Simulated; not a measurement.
# Ba: response to strain

Ba is deformed so: equal xx and yy strain of -2 %. What stress and forces result, by LAPW, PAW and all-electron datasets made for the crystal?

Computed with an electronic-structure code (DFT PBEsol, scalar-relativistic, unless a step's input says otherwise).

**1. The system as given**

It takes space group Im-3m (No. 229, cubic). The conventional cell has a = 5.000 Å, b = 5.000 Å, c = 5.000 Å, α = 90.00°, β = 90.00°, γ = 90.00°. Ba (site symmetry m-3m) has 8 Ba at 4.33 Å as nearest neighbours.

As a file:

```xyz
1
Lattice="-2.5000 2.5000 2.5000 2.5000 -2.5000 2.5000 2.5000 2.5000 -2.5000" Properties=species:S:1:pos:R:3 pbc="T T T"
Ba    0.0000    0.0000    0.0000
```

**2. The deformed structure**

Space group Im-3m before, I4/mmm after.

**3. All-electron LAPW**

Contents of input.yaml:

```yaml
crystal:
  lattice:
    - [-2.45, 2.45, 2.5]
    - [2.45, -2.45, 2.5]
    - [2.45, 2.45, -2.5]
  atoms:
    - { symbol: Ba, position: [0.0, 0.0, 0.0] }
kpoints:
  mp_grid: { grid: [10, 10, 10] }
  band_path:
    path:
      - [0.0, 0.0, 0.0]
      - [0.0, 0.0, 0.5]
      - [0.25, 0.25, 0.25]
      - [0.0, 0.5, 0.0]
      - [0.0, 0.0, 0.0]
      - [0.5, 0.5, -0.5]
      - [0.4901, 0.5099, -0.4901]
      - [-0.4901, 0.4901, 0.4901]
      - [0.0, 0.0, 0.0]
    npoints: 5
scf:
  occupations: { method: fermi_dirac, width: 0.05 }
hamiltonian:
  xc: pbesol
  pseudopotentials: { kind: all_electron, lapw: { basis_error: 0.0005 } }
output:
  forces: true
  stress: true
  eigenvalues: true
```

The run is started by

```
$ dft run input.yaml --threads 1 --pin off --max-ram 3072MiB --backend cpu --events-out ev --progress --plain --runs-dir out
```

The log of the run, shortened:

```text
LAPW: plane waves up to 4.697 Å⁻¹, error target 5.0e-4 eV per atom; small_component_spin mean_spin; Ba in spheres of 2.136 Å, 20 of its electrons in bands, Dirac shells []
[...]
Pseudopotentials: kind: all_electron
Pseudopotential: Ba, LAPW, valence charge 20, Koelling and Harmon's equation, gaussian nucleus
Functional definition: PBEsol
[...]
Crystal: 1 atoms, lattice volume = 60.025 Å³
Basis set: ecut = 84.0622213809141 eV, 87 PW (Γ), exchange–correlation at level 2
Bands: 14, of which v1, the nominal top of the filled ones, is band 10 counted from 1 (9 counted from 0)
Symmetry: 16 space group operations
Space group: I4/mmm (ITA 139), of the structure as read, at distance tolerance 3.9e-5 Å
k-points: 102 of 1000
[...]
SCF iter   1: F=—  HF=-221285.379100 eV  |F-HF|=—  |Δ(HF+E_count)|=         —  Δρ=2.10e-3  dr2=3.53e-3  ethr=1.75e-5  ⟨swp⟩=6.7  Hψ=11435  notcnv=0
[...]
SCF iter   7: F=-221285.382098 eV  HF=-221285.382098 eV  |F-HF|=1.19e-8  |Δ(HF+E_count)|=   1.22e-7  Δρ=4.44e-6  dr2=1.97e-8  ethr=4.74e-9  ⟨swp⟩=2.0  Hψ=4719  notcnv=0
[...]
the search or the solves at the SCF's close seem to have found levels that the self-consistency loop had missed (the run counts 1). By its estimate they hold under 1e-12 electrons; where the run keeps them, the occupations were computed again with them
NSCF: frozen V_eff on 41 k-points
SCF converged after 7 iterations
Free energy (F): -221285.382098 eV
[...]
E sigma→0 (E₀):  -221285.376443 eV
Entropy (-TS):   -0.011309 eV (-11.309 meV/atom)
Fermi energy:    8.003371 eV
[...]
--- Forces (eV/Å), atoms counted from 1 ---
  atom   1  Ba    -0.00000000     0.00000000    -0.00000000
[...]
--- Stress (GPa, compression-positive) ---
       -0.245721       0.000000       0.000000
        0.000000      -0.245721       0.000000
        0.000000       0.000000      -0.337410
  P = ⅓ Tr σ = -0.2763 GPa (-2.763 kbar)
--- Band table (eV; the first three rows and the last of 102) ---
  k-point 0: bands = ["-76.5104", "-76.5104", "-76.5102", "-76.5050", "-76.5049", "-20.7461", "-5.6429", "-5.6424", "-5.6424", "5.2385", "9.8569", "9.8569", "9.9836", "11.3043"]
[...]
```

Wall time 5.6 s (1 thread of Intel Xeon Platinum 8488C (Sapphire Rapids), shared host); peak memory 0.29 GiB.

Read from it: pressure -0.28 GPa; no gap.

**4. PAW with frozen cores**

Contents of input.yaml:

```yaml
crystal:
  lattice:
    - [-2.45, 2.45, 2.5]
    - [2.45, -2.45, 2.5]
    - [2.45, 2.45, -2.5]
  atoms:
    - { symbol: Ba, position: [0.0, 0.0, 0.0] }
kpoints:
  mp_grid: { grid: [10, 10, 10] }
scf:
  occupations: { method: fermi_dirac, width: 0.05 }
hamiltonian:
  xc: pbesol
  pseudopotentials: { kind: paw }
output:
  forces: true
  stress: true
  eigenvalues: true
  efg: { contact_densities: true }
```

The run is started by

```
$ dft run input.yaml --threads 1 --pin off --max-ram 3072MiB --backend cpu --events-out ev --progress --plain --runs-dir out
```

The log of the run, shortened:

```text
Ba: output.efg is read without spin–orbit coupling, which moves field gradients at and beside such atoms by some per cent and up to a factor of two; PAW files take it under magnetization.noncollinear and magnetization.spin_orbit
[...]
Pseudopotentials: kind: paw
Pseudopotential: Ba, paw, valence charge 10, recommended cutoff 420 eV (normal)
[... 1 set-up line as earlier in the session ...]
[...]
Crystal: 1 atoms, lattice volume = 60.025 Å³
Basis set: ecut = 420 eV, 1173 PW (Γ), exchange–correlation on 60×60×60 points (8 copies of the dense FFT grid, shifted against one another)
Bands: 9, of which v1, the nominal top of the filled ones, is band 5 counted from 1 (4 counted from 0)
[... 2 set-up lines as earlier in the session ...]
k-points: 102 of 1000
[...]
SCF converged after 6 iterations
Free energy (F): -5862.612121 eV
[...]
E sigma→0 (E₀):  -5862.606467 eV
Entropy (-TS):   -0.011308 eV (-11.308 meV/atom)
Fermi energy:    6.071023 eV
[...]
--- Forces (eV/Å), atoms counted from 1 ---
  atom   1  Ba     0.00000000     0.00000000     0.00000000
[...]
--- Stress (GPa, compression-positive) ---
       -0.246376       0.000000       0.000000
        0.000000      -0.246376       0.000000
        0.000000       0.000000      -0.338090
  P = ⅓ Tr σ = -0.2769 GPa (-2.769 kbar)
--- PAW observables at the nuclei: V_zz in 10²¹ V/m², potentials from the cell's mean, atoms counted from 1 ---
  atom   1  Ba V_zz =    +0.006228   η = 0.0000   by run symmetry: allowed
            electrostatic potential = -9619.247520 V   contact ρ = 2062690.486128 e/Å³
--- Band table (eV; the first three rows and the last of 102) ---
  k-point 0: bands = ["-22.6791", "-7.5752", "-7.5747", "-7.5747", "3.3061", "7.9246", "7.9246", "8.0513", "9.3720"]
[...]
```

Wall time 3.4 s (1 thread of Intel Xeon Platinum 8488C (Sapphire Rapids), shared host); peak memory 0.45 GiB.

This run gives: pressure -0.28 GPa; no gap.

**5. All-electron PAW on datasets made for the crystal**

input.yaml, as its differences from that of step 4:

```diff
@@ -13,3 +13,3 @@
   xc: pbesol
-  pseudopotentials: { kind: paw }
+  pseudopotentials: { kind: all_electron, datasets: crystal }
 output:
```

The run is started by

```
$ dft run input.yaml --threads 1 --pin off --max-ram 3072MiB --backend cpu --events-out ev --progress --plain --runs-dir out
```

The log of the run, shortened:

```text
[...]
Ba: output.efg is read without spin–orbit coupling, which moves field gradients at and beside such atoms by some per cent and up to a factor of two; PAW files take it under magnetization.noncollinear and magnetization.spin_orbit
[...]
[... 1 set-up line as earlier in the session ...]
Pseudopotential: Ba, paw, valence charge 10, recommended cutoff 220 eV (normal), Koelling and Harmon's equation, gaussian nucleus
[... 1 set-up line as earlier in the session ...]
[...]
Crystal: 1 atoms, lattice volume = 60.025 Å³
Basis set: ecut = 220 eV, 431 PW (Γ), exchange–correlation on 48×48×48 points (8 copies of the dense FFT grid, shifted against one another)
Bands: 9, of which v1, the nominal top of the filled ones, is band 5 counted from 1 (4 counted from 0)
[... 2 set-up lines as earlier in the session ...]
k-points: 102 of 1000
[...]
In the spheres:  the bands' charges fall short by 6.5e-7 e at most (sound up to 1e-3)
Fermi energy:    8.003359 eV
[...]
  The terms above E_closure are by the made datasets' own strengths, without shells solved beside the bands.
--- Forces (eV/Å), atoms counted from 1 ---
  atom   1  Ba    -0.00000000    -0.00000000    -0.00000000
[...]
--- Stress (GPa, compression-positive) ---
       -0.245995       0.000000       0.000000
        0.000000      -0.245995       0.000000
       -0.000000      -0.000000      -0.337672
  P = ⅓ Tr σ = -0.2766 GPa (-2.766 kbar)
--- PAW observables at the nuclei: V_zz in 10²¹ V/m², potentials from the cell's mean, atoms counted from 1 ---
  atom   1  Ba V_zz =    +0.007634   η = 0.0000   by run symmetry: allowed
            electrostatic potential = -9616.952464 V   contact ρ = 2062308.186934 e/Å³
--- Band table (eV; the first three rows and the last of 102) ---
  k-point 0: bands = ["-20.7462", "-5.6429", "-5.6424", "-5.6424", "5.2385", "9.8568", "9.8568"]
[...]
```

It took 5.4 s on 1 thread of Intel Xeon Platinum 8488C (Sapphire Rapids), shared host; peak memory 0.43 GiB.

In short: pressure -0.28 GPa; no gap.

**6. Side by side**

Stress (GPa, compression positive):

| method | xx | yy | zz | yz | xz | xy |
| --- | --- | --- | --- | --- | --- | --- |
| LAPW | -0.25 | -0.25 | -0.34 | 0.00 | 0.00 | 0.00 |
| PAW | -0.25 | -0.25 | -0.34 | 0.00 | 0.00 | 0.00 |
| crystal datasets | -0.25 | -0.25 | -0.34 | 0.00 | 0.00 | 0.00 |

| method | pressure (GPa) | Vzz Ba (10²¹ V/m²) | SCF cycles, all passes |
| --- | --- | --- | --- |
| LAPW | -0.28 | – | 7 |
| PAW | -0.28 | 0.01 | 6 |
| crystal datasets | -0.28 | 0.01 | 7 |

**7. Outcome**

| quantity | value |
| --- | --- |
| pressure | LAPW -0.28, PAW -0.28, crystal datasets -0.28 GPa |
| largest shear or deviatoric stress (LAPW) | 0.06 GPa |

What this shows: The largest part of the stress beyond the pressure is 0.06 GPa in size, in the zz component. No run of the undeformed cell stands beside it, so the pressure holds what the given cell had before the change. PAW: stress within 0.01 GPa of LAPW. Crystal datasets: stress within 0.01 GPa of LAPW. Spin-orbit coupling is left out, though the cell holds Ba; in elements this heavy it can shift bands and gaps by tenths of an eV.
